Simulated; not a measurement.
# LiAg: stiffness from strained cells

How stiff is the crystal, and how unevenly? Runs: reference run (LAPW); at 5 GPa (LAPW). Companion runs by PAW are cited.

Method: DFT PBEsol, all-electron LAPW, scalar-relativistic unless said.

### Step 1. The system as given

The structure is cubic, space group Pm-3m (No. 221). Conventional cell: a = 3.110 Å, b = 3.110 Å, c = 3.110 Å, α = 90.00°, β = 90.00°, γ = 90.00°. Li (site symmetry m-3m) is surrounded by 8 Ag at 2.69 Å. Ag (site symmetry m-3m) has 8 Li at 2.69 Å as nearest neighbours.

Coordinates:

```cif
data_structure
_symmetry_space_group_name_H-M 'P 1'
_symmetry_Int_Tables_number 1
_cell_length_a 3.1096
_cell_length_b 3.1096
_cell_length_c 3.1096
_cell_angle_alpha 90.000
_cell_angle_beta 90.000
_cell_angle_gamma 90.000
_cell_volume 30.07
loop_
_atom_site_label
_atom_site_type_symbol
_atom_site_fract_x
_atom_site_fract_y
_atom_site_fract_z
_atom_site_occupancy
Li1 Li 0.00000 0.00000 0.00000 1
Ag1 Ag 0.50000 0.50000 0.50000 1
```

Cartesian axes are those of the input's lattice vectors. The structure goes back to a database entry.

### Step 2. Reference run, LAPW

Input file input.yaml:

```yaml
crystal:
  lattice:
    - [3.10961855062, 0.0, 0.0]
    - [0.0, 3.10961855062, 0.0]
    - [0.0, 0.0, 3.10961855062]
  atoms:
    - { symbol: Li, position: [0.0, 0.0, 0.0] }
    - { symbol: Ag, position: [0.5, 0.5, 0.5] }
kpoints:
  mp_grid: { grid: [14, 14, 14] }
scf:
  occupations: { method: fermi_dirac, width: 0.05 }
hamiltonian:
  xc: pbesol
  pseudopotentials: { kind: all_electron, lapw: { basis_error: 0.001 } }
elastic:
  mode: relaxed_ion
  stencil: two_point
  amplitude: 0.005
```

Run with:

```bash
$ dft run input.yaml --threads 1 --pin off --max-ram 2560MiB --backend cpu --events-out ev --progress --plain --runs-dir out
```

The program printed:

```text
LAPW: plane waves up to 7.556 Å⁻¹, error target 1.0e-3 eV per atom; small_component_spin mean_spin; Li in spheres of 1.104 Å, 3 of its electrons in bands, Dirac shells []; Ag in spheres of 1.508 Å, 19 of its electrons in bands, Dirac shells [] (how accurate: hamiltonian.pseudopotentials.lapw.basis_error, Limitations)
Engine: dft
Pseudopotentials: kind: all_electron
Pseudopotential: Li, LAPW, valence charge 3, lapw/all_electron/scalar/gaussian/Li, Koelling and Harmon's equation, gaussian nucleus
Pseudopotential: Ag, LAPW, valence charge 19, lapw/all_electron/scalar/gaussian/Ag, Koelling and Harmon's equation, gaussian nucleus
Functional definition: PBEsol
  exchange = pbesol_x
  correlation = pbesol_c
Crystal: 2 atoms, lattice volume = 30.069 Å³
Basis set: ecut = 217.49563401901042 eV, 203 PW (Γ), exchange–correlation at level 2
Bands: 15, of which v1, the nominal top of the filled ones, is band 11 counted from 1 (10 counted from 0)
Symmetry: 48 space group operations
Space group: Pm-3m (ITA 221), of the structure as read, at distance tolerance 3.1e-5 Å
k-points: 120 of 2744
Non-local potential: Li, projectors of the file, none
Non-local potential: Ag, projectors of the file, none
Initial density: superposition of atomic densities (chi_scale 0.1, normalization cell, long waves kept (reshape's long-wave potential 0.00 eV rms))
Initial wavefunctions: plane waves of lowest kinetic energy (no species holds an atomic orbital)
Functional: x = pbesol(κ = 0.804, μ = 0.12345679012345678), c = pbesol(β = 0.046)
iter 1 solved again at ethr=1.26e-3 eV; its pass at ethr=1.00e-1 eV (dr2=2.78e-1 eV) is discarded
SCF iter   1: F=—  HF=-144792.101287 eV  |F-HF|=—  |Δ(HF+E_count)|=         —  Δρ=2.66e-2  dr2=2.79e-1  ethr=1.26e-3  ⟨swp⟩=2.1  Hψ=13448  notcnv=0
preconditioner: auto → none  [metal: Δε(μ)=0.049 eV  Ē_g=10.070 eV  σ=0.050 eV  W_gap=0.23  n_scr=6 (ndim 8)  ℏωp=23.5 eV  f_vac=0.000  D(μ)=0.59/eV (n_scr^D=0)  sad-step TF]
iter 2 solved again at ethr=2.88e-5 eV; its pass at ethr=1.26e-3 eV (dr2=6.33e-3 eV) is discarded
SCF iter   2: F=—  HF=-144791.714828 eV  |F-HF|=—  |Δ(HF+E_count)|=   3.86e-1  Δρ=4.97e-3  dr2=6.34e-3  ethr=2.88e-5  ⟨swp⟩=2.0  Hψ=9735  notcnv=0
SCF iter   3: F=—  HF=-144791.388051 eV  |F-HF|=—  |Δ(HF+E_count)|=   3.27e-1  Δρ=2.61e-3  dr2=2.52e-3  ethr=2.88e-5  ⟨swp⟩=3.0  Hψ=6142  notcnv=0
SCF iter   4: F=—  HF=-144791.383283 eV  |F-HF|=—  |Δ(HF+E_count)|=   4.77e-3  Δρ=1.07e-3  dr2=3.87e-4  ethr=1.15e-5  ⟨swp⟩=2.0  Hψ=4934  notcnv=0
SCF iter   5: F=—  HF=-144791.382895 eV  |F-HF|=—  |Δ(HF+E_count)|=   3.88e-4  Δρ=1.89e-4  dr2=1.66e-5  ethr=1.76e-6  ⟨swp⟩=2.1  Hψ=4945  notcnv=0
SCF iter   6: F=—  HF=-144791.382858 eV  |F-HF|=—  |Δ(HF+E_count)|=   3.72e-5  Δρ=6.10e-5  dr2=1.82e-6  ethr=7.57e-8  ⟨swp⟩=2.0  Hψ=4935  notcnv=0
SCF iter   7: F=—  HF=-144791.382854 eV  |F-HF|=—  |Δ(HF+E_count)|=   4.08e-6  Δρ=7.70e-6  dr2=2.87e-8  ethr=8.26e-9  ⟨swp⟩=2.0  Hψ=4937  notcnv=0
SCF iter   8: F=—  HF=-144791.382854 eV  |F-HF|=—  |Δ(HF+E_count)|=   4.35e-8  Δρ=5.72e-7  dr2=1.42e-10  ethr=1.30e-10  ⟨swp⟩=2.1  Hψ=4954  notcnv=0
SCF iter   9: F=—  HF=-144791.382854 eV  |F-HF|=—  |Δ(HF+E_count)|=  3.49e-10  Δρ=5.16e-8  dr2=1.22e-12  ethr=1.00e-12  ⟨swp⟩=2.6  Hψ=5153  notcnv=0
SCF iter  10: F=-144791.382854 eV  HF=-144791.382854 eV  |F-HF|=5.82e-11  |Δ(HF+E_count)|=  2.91e-11  Δρ=3.83e-10  dr2=5.87e-17  ethr=1.00e-12  ⟨swp⟩=2.0  Hψ=4934  notcnv=0
SCF 1 converged in 10 iterations: F = -144791.382854 eV  dr2 = 5.87e-17
Crystal: 2 atoms, lattice volume = 29.919 Å³
Basis set: ecut = 218.22365372591435 eV, 203 PW (Γ), exchange–correlation at level 2
Symmetry: 16 space group operations
k-points: 288 of 2744
Initial density: handed on by an earlier stage of this run
Initial wavefunctions: plane waves of lowest kinetic energy (no species holds an atomic orbital; no wavefunctions were taken with the density)
iter 1 solved again at ethr=5.08e-8 eV; its pass at ethr=1.00e-1 eV (dr2=1.12e-5 eV) is discarded
SCF iter   1: F=—  HF=-144791.382818 eV  |F-HF|=—  |Δ(HF+E_count)|=         —  Δρ=1.60e-4  dr2=1.28e-5  ethr=5.08e-8  ⟨swp⟩=5.9  Hψ=43295  notcnv=0
preconditioner: auto → none  [metal: Δε(μ)=0.014 eV  Ē_g=11.163 eV  σ=0.050 eV  W_gap=0.07  n_scr=6 (ndim 8)  ℏωp=23.5 eV  f_vac=0.000  D(μ)=0.81/eV (n_scr^D=6)]
iter 2 solved again at ethr=3.27e-9 eV; its pass at ethr=5.08e-8 eV (dr2=7.20e-7 eV) is discarded
SCF iter   2: F=—  HF=-144791.382812 eV  |F-HF|=—  |Δ(HF+E_count)|=   6.02e-6  Δρ=3.83e-5  dr2=7.19e-7  ethr=3.27e-9  ⟨swp⟩=2.0  Hψ=20546  notcnv=0
SCF iter   3: F=—  HF=-144791.382809 eV  |F-HF|=—  |Δ(HF+E_count)|=   2.47e-6  Δρ=3.50e-5  dr2=5.17e-7  ethr=3.27e-9  ⟨swp⟩=2.6  Hψ=12053  notcnv=0
SCF iter   4: F=—  HF=-144791.382809 eV  |F-HF|=—  |Δ(HF+E_count)|=   2.22e-7  Δρ=1.13e-5  dr2=4.93e-8  ethr=2.35e-9  ⟨swp⟩=2.0  Hψ=11857  notcnv=0
SCF iter   5: F=—  HF=-144791.382809 eV  |F-HF|=—  |Δ(HF+E_count)|=   1.11e-8  Δρ=1.72e-6  dr2=9.41e-10  ethr=2.24e-10  ⟨swp⟩=2.0  Hψ=11860  notcnv=0
SCF iter   6: F=—  HF=-144791.382809 eV  |F-HF|=—  |Δ(HF+E_count)|=  5.82e-11  Δρ=1.37e-7  dr2=5.49e-12  ethr=4.28e-12  ⟨swp⟩=2.0  Hψ=11871  notcnv=0
SCF iter   7: F=-144791.382809 eV  HF=-144791.382809 eV  |F-HF|=2.91e-11  |Δ(HF+E_count)|=  2.04e-10  Δρ=8.23e-9  dr2=1.15e-14  ethr=1.00e-12  ⟨swp⟩=2.0  Hψ=11857  notcnv=0
SCF 2 converged in 7 iterations: F = -144791.382809 eV  dr2 = 1.15e-14
Crystal: 2 atoms, lattice volume = 30.220 Å³
Basis set: ecut = 216.77365598056713 eV, 203 PW (Γ), exchange–correlation at level 2
iter 1 solved again at ethr=8.30e-8 eV; its pass at ethr=1.00e-1 eV (dr2=1.83e-5 eV) is discarded
SCF iter   1: F=—  HF=-144791.382745 eV  |F-HF|=—  |Δ(HF+E_count)|=         —  Δρ=1.59e-4  dr2=1.30e-5  ethr=8.30e-8  ⟨swp⟩=5.7  Hψ=42783  notcnv=0
preconditioner: auto → none  [metal: Δε(μ)=0.009 eV  Ē_g=11.102 eV  σ=0.050 eV  W_gap=0.05  n_scr=6 (ndim 8)  ℏωp=23.4 eV  f_vac=0.000  D(μ)=0.81/eV (n_scr^D=6)]
iter 2 solved again at ethr=3.06e-9 eV; its pass at ethr=5.91e-8 eV (dr2=6.74e-7 eV) is discarded
SCF iter   2: F=—  HF=-144791.382739 eV  |F-HF|=—  |Δ(HF+E_count)|=   6.07e-6  Δρ=3.69e-5  dr2=6.73e-7  ethr=3.06e-9  ⟨swp⟩=2.0  Hψ=20544  notcnv=0
SCF iter   3: F=—  HF=-144791.382736 eV  |F-HF|=—  |Δ(HF+E_count)|=   2.40e-6  Δρ=3.43e-5  dr2=5.13e-7  ethr=3.06e-9  ⟨swp⟩=2.6  Hψ=12092  notcnv=0
SCF iter   4: F=—  HF=-144791.382736 eV  |F-HF|=—  |Δ(HF+E_count)|=   2.28e-7  Δρ=1.12e-5  dr2=5.00e-8  ethr=2.33e-9  ⟨swp⟩=2.0  Hψ=11856  notcnv=0
SCF iter   5: F=—  HF=-144791.382736 eV  |F-HF|=—  |Δ(HF+E_count)|=   1.52e-8  Δρ=1.72e-6  dr2=9.70e-10  ethr=2.27e-10  ⟨swp⟩=2.0  Hψ=11858  notcnv=0
SCF iter   6: F=—  HF=-144791.382736 eV  |F-HF|=—  |Δ(HF+E_count)|=  1.46e-10  Δρ=1.37e-7  dr2=5.61e-12  ethr=4.41e-12  ⟨swp⟩=2.0  Hψ=11868  notcnv=0
SCF iter   7: F=-144791.382736 eV  HF=-144791.382736 eV  |F-HF|=2.91e-11  |Δ(HF+E_count)|=  3.78e-10  Δρ=8.06e-9  dr2=1.19e-14  ethr=1.00e-12  ⟨swp⟩=2.0  Hψ=11856  notcnv=0
SCF 3 converged in 7 iterations: F = -144791.382736 eV  dr2 = 1.19e-14
Basis set: ecut = 217.49654025553883 eV, 203 PW (Γ), exchange–correlation at level 2
Symmetry: 8 space group operations
k-points: 456 of 2744
iter 1 solved again at ethr=1.04e-8 eV; its pass at ethr=1.00e-1 eV (dr2=2.30e-6 eV) is discarded
SCF iter   1: F=—  HF=-144791.382781 eV  |F-HF|=—  |Δ(HF+E_count)|=         —  Δρ=4.51e-5  dr2=6.03e-7  ethr=1.04e-8  ⟨swp⟩=6.6  Hψ=71265  notcnv=0
preconditioner: auto → none  [metal: Δε(μ)=0.028 eV  Ē_g=11.129 eV  σ=0.050 eV  W_gap=0.14  n_scr=6 (ndim 8)  ℏωp=23.5 eV  f_vac=0.000  D(μ)=0.82/eV (n_scr^D=6)]
SCF iter   2: F=—  HF=-144791.382781 eV  |F-HF|=—  |Δ(HF+E_count)|=   4.25e-7  Δρ=2.06e-5  dr2=1.21e-7  ethr=2.74e-9  ⟨swp⟩=2.0  Hψ=18756  notcnv=0
iter 3 solved again at ethr=2.66e-12 eV; its pass at ethr=5.50e-10 eV (dr2=5.86e-10 eV) is discarded
SCF iter   3: F=—  HF=-144791.382781 eV  |F-HF|=—  |Δ(HF+E_count)|=   1.51e-8  Δρ=1.70e-6  dr2=5.85e-10  ethr=2.66e-12  ⟨swp⟩=2.5  Hψ=32861  notcnv=0
SCF iter   4: F=—  HF=-144791.382781 eV  |F-HF|=—  |Δ(HF+E_count)|=  7.57e-10  Δρ=6.43e-7  dr2=1.63e-10  ethr=2.66e-12  ⟨swp⟩=2.6  Hψ=19130  notcnv=0
SCF iter   5: F=—  HF=-144791.382781 eV  |F-HF|=—  |Δ(HF+E_count)|=  5.53e-10  Δρ=1.59e-7  dr2=4.94e-12  ethr=1.00e-12  ⟨swp⟩=2.3  Hψ=18891  notcnv=0
SCF iter   6: F=-144791.382781 eV  HF=-144791.382781 eV  |F-HF|=0.00e0  |Δ(HF+E_count)|=  1.16e-10  Δρ=1.24e-8  dr2=3.21e-14  ethr=1.00e-12  ⟨swp⟩=2.0  Hψ=18756  notcnv=0
SCF 4 converged in 6 iterations: F = -144791.382781 eV  dr2 = 3.21e-14
iter 1 solved again at ethr=8.95e-9 eV; its pass at ethr=1.00e-1 eV (dr2=1.97e-6 eV) is discarded
SCF iter   1: F=—  HF=-144791.382781 eV  |F-HF|=—  |Δ(HF+E_count)|=         —  Δρ=4.51e-5  dr2=6.03e-7  ethr=8.95e-9  ⟨swp⟩=6.7  Hψ=71688  notcnv=0
SCF iter   2: F=—  HF=-144791.382781 eV  |F-HF|=—  |Δ(HF+E_count)|=   4.29e-7  Δρ=2.06e-5  dr2=1.21e-7  ethr=2.74e-9  ⟨swp⟩=2.0  Hψ=18756  notcnv=0
iter 3 solved again at ethr=2.66e-12 eV; its pass at ethr=5.50e-10 eV (dr2=5.85e-10 eV) is discarded
SCF iter   3: F=—  HF=-144791.382781 eV  |F-HF|=—  |Δ(HF+E_count)|=   1.50e-8  Δρ=1.70e-6  dr2=5.84e-10  ethr=2.66e-12  ⟨swp⟩=2.5  Hψ=32869  notcnv=0
SCF iter   4: F=—  HF=-144791.382781 eV  |F-HF|=—  |Δ(HF+E_count)|=  6.11e-10  Δρ=6.45e-7  dr2=1.64e-10  ethr=2.65e-12  ⟨swp⟩=2.5  Hψ=19130  notcnv=0
SCF iter   5: F=—  HF=-144791.382781 eV  |F-HF|=—  |Δ(HF+E_count)|=  4.07e-10  Δρ=1.59e-7  dr2=4.92e-12  ethr=1.00e-12  ⟨swp⟩=2.3  Hψ=18893  notcnv=0
SCF iter   6: F=-144791.382781 eV  HF=-144791.382781 eV  |F-HF|=1.46e-10  |Δ(HF+E_count)|=  1.16e-10  Δρ=1.23e-8  dr2=3.11e-14  ethr=1.00e-12  ⟨swp⟩=2.0  Hψ=18756  notcnv=0
SCF 5 converged in 6 iterations: F = -144791.382781 eV  dr2 = 3.11e-14
SCF converged after 10 iterations
Free energy (F): -144791.382854 eV
Harris-Foulkes:  -144791.382854 eV  (|F-HF|=5.82e-11)
Internal energy: -144791.376459 eV  (E = F + TS)
E sigma→0 (E₀):  -144791.379657 eV
Entropy (-TS):   -0.006395 eV (-3.197 meV/atom)
Fermi energy:    11.605630 eV
--- Per-component energies (eV) ---
  E_band       = -403.836289
  E_kinetic    = 151366.153733
  E_xc         = -4046.570345
  E_electrostatic = -292110.959848  (all electrons and nuclei)
  E_smearing   = -0.006395  (= −TS)
  E_closure    = 0.000000  (closes the sum)
  E_atoms      = -144785.742159  (free atoms, spherical and without spin; not in F)
  Σ components = -144791.382854   (vs F -144791.382854, Δ=0.00e0)
  Basis errors (estimates in eV, not in F): energy 1.8e-4 per atom: plane waves 1.4e-4 (7.2e-5 summed), levels above the bands 4.9e-60, relativity 1.3e-8, radial functions 4.1e-5, core shells 1.4e-7; eigenvalues (radial functions only) 2.8e-6; not estimated: angular momenta, meshes, grids; target (lapw.basis_error) 1.0e-3; muffin-tin radii Li 1.104 Å, Ag 1.508 Å
--- Forces (eV/Å), atoms counted from 1 ---
  atom   1  Li    -0.00000000     0.00000000     0.00000000
  atom   2  Ag     0.00000000    -0.00000000     0.00000000
  max |Σ_I F_I| component: 6.57e-32 eV/Å
--- Stress (GPa, compression-positive) ---
       -0.039998      -0.000000       0.000000
       -0.000000      -0.039998       0.000000
        0.000000       0.000000      -0.039998
  P = ⅓ Tr σ = -0.0400 GPa (-0.400 kbar)
--- Band table (eV; the first three rows and the last of 120) ---
  k-point 0: bands = ["-80.4940", "-43.9675", "-43.9675", "-43.9675", "-33.4169", "5.2732", "6.1239", "6.1239", "7.6798", "7.6798", "7.6798", "18.6370", "18.6370", "18.6370", "23.5773"]
  k-point 1: bands = ["-80.4939", "-43.9693", "-43.9674", "-43.9674", "-33.4165", "5.3442", "6.1333", "6.1634", "7.6478", "7.6478", "7.6825", "18.0808", "18.7596", "18.7596", "23.5643"]
  k-point 2: bands = ["-80.4937", "-43.9743", "-43.9670", "-43.9670", "-33.4155", "5.5252", "6.1598", "6.3098", "7.5599", "7.5599", "7.6900", "16.8639", "19.1190", "19.1190", "23.5261"]
  k-point 119: bands = ["-80.4884", "-43.9969", "-43.9969", "-43.9969", "-33.3983", "6.1180", "6.1180", "6.1180", "8.2192", "8.2192", "16.0546", "16.0546", "16.0546", "18.1319", "18.1319"]
--- Elastic constants: 2 strain directions × 2 members + reference (group order 48) ---
  dense FFT box of the reference and of every strained cell: 16×16×16
  strains applied: 11, 23; error gains: componentwise 1.00 (the most a stress slope's error grows in a printed constant), spectral 1.73 (1 for all six strains in a standard setting)
  C = ∂σ_k/∂η_j (tension-positive GPa; Voigt order 11 22 33 23 13 12):
        34.953     55.533     55.533     -0.000     -0.000     -0.000
        55.533     34.953     55.533     -0.000     -0.000     -0.000
        55.533     55.533     34.953     -0.000     -0.000     -0.000
         0.000     -0.000      0.000     31.329      0.000      0.000
         0.000      0.000     -0.000      0.000     31.329      0.000
        -0.000      0.000     -0.000      0.000      0.000     31.329
  reference stress σ⁰ (GPa):      0.040      0.040      0.040      0.000      0.000      0.000
  no Pulay correction (none for the plane-wave cutoff is built on LAPW): the batch's stresses and constants are at fixed plane waves
  C* (energy form; C + prestress term) asymmetry max|C*_kj − C*_jk| = 7.105e-15 GPa — a small one proves nothing (zero by symmetry where the batch's group is 432, −43m or m−3m); a large one is finite-difference/SCF noise where every solve meets its electron count
  moduli (Voigt/Reuss/Hill, GPa): K = 48.67/48.67/48.67   G = 14.68/-50.71/-18.01   E = -61.64   ν = 0.711
  mechanically stable: NO (min eigenvalue of sym C = -20.58 GPa)
  where every solve meets its electron count the energy-path curvature estimates C_jj along a normal strain and C_jj − ¼(σ⁰_aa + σ⁰_bb) along a shear (ab), closely only under elastic.basis: deformed
  strain η (Voigt 11):  stress-route row diagonal C_11 = 34.95 GPa, energy-path curvature d²(F+E_count)/dδ²/Ω₀ = 34.74 GPa
         δ    σ_11 (GPa)             F (eV)   n_scf  n_hpsi   n_pw
    -5.000e-3      -0.1381     -144791.3828092       7  126483    228   relax 0 steps, max|allowed force component| 2.96e-31 eV/Å
     5.000e-3       0.2115     -144791.3827361       7  125991    228   relax 0 steps, max|allowed force component| 3.94e-31 eV/Å
  strain η (Voigt 23):  stress-route row diagonal C_44 = 31.33 GPa, energy-path curvature d²(F+E_count)/dδ²/Ω₀ = 31.29 GPa
         δ    σ_23 (GPa)             F (eV)   n_scf  n_hpsi   n_pw
    -5.000e-3      -0.1566     -144791.3827807       6  184563    228   relax 0 steps, max|allowed force component| 4.31e-32 eV/Å
     5.000e-3       0.1566     -144791.3827807       6  185016    228   relax 0 steps, max|allowed force component| 3.70e-31 eV/Å
```

Wall time 88 s (1 thread of Intel Xeon Platinum 8488C (Sapphire Rapids), shared host); peak memory 0.82 GiB.

No table is drawn from this run.

(Continued in part 2 of 2.)
